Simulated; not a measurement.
HfWC2:

```
CELL_PARAMETERS angstrom
1.58808 0.91688 5.21307
-1.58808 0.91688 5.21307
0.00000 -1.83376 5.21307
ATOMIC_POSITIONS crystal
W 0.50000 0.50000 0.50000
Hf 0.00000 0.00000 0.00000
C 0.75425 0.75425 0.75425
C 0.24575 0.24575 0.24575
```

The cell comes from a database or a generator and needn't be the stable form of this composition.

Base run:

| Quantity | Value |
| --- | --- |
| Program | unnamed code |
| Functional | LDA |
| Potentials or basis | built-in PAW |
| Cutoff | 420 eV (not typed: the program's choice for these potentials) |
| k mesh | 10 × 10 × 10 |
| Occupations | fermi-dirac, width 0.05 eV |
| Spin | no spin polarisation |

Its results: band gap on the k mesh none (metal or under the smearing width); pressure -14.2 GPa; largest force 0.064 eV/Å.

Problem. The run is repeated on the same cell with these changes: functional from LDA to r2SCAN; cutoff from 420 eV (not typed: the program's choice for these potentials) to 500 eV (not typed: the program's choice for these potentials). What comes out?

Solution. Band gap on the k mesh none (metal or under the smearing width); pressure -3.5 GPa; largest force 0.017 eV/Å.

Caveats: spin-orbit coupling is left out, which moves the levels of the heavy elements; the PAW data sets come from PBE, with cores solved anew for the run's functional, which leaves a small shift of forces and pressure.

Wall times with 4 atoms in the input: LDA band structure, 4.4 s; r2SCAN band structure, 7.2 s. They ran on 2 threads of Intel Xeon 6975P-C (Granite Rapids). Launch command: `dft run input.yaml --threads 2 --pin off --max-ram 5632MiB --backend cpu --events-out ev --progress --plain --runs-dir out`. The times give a sense of scale, and aren't a controlled comparison. The hosts were shared, so the times are rough. The program was a development build.
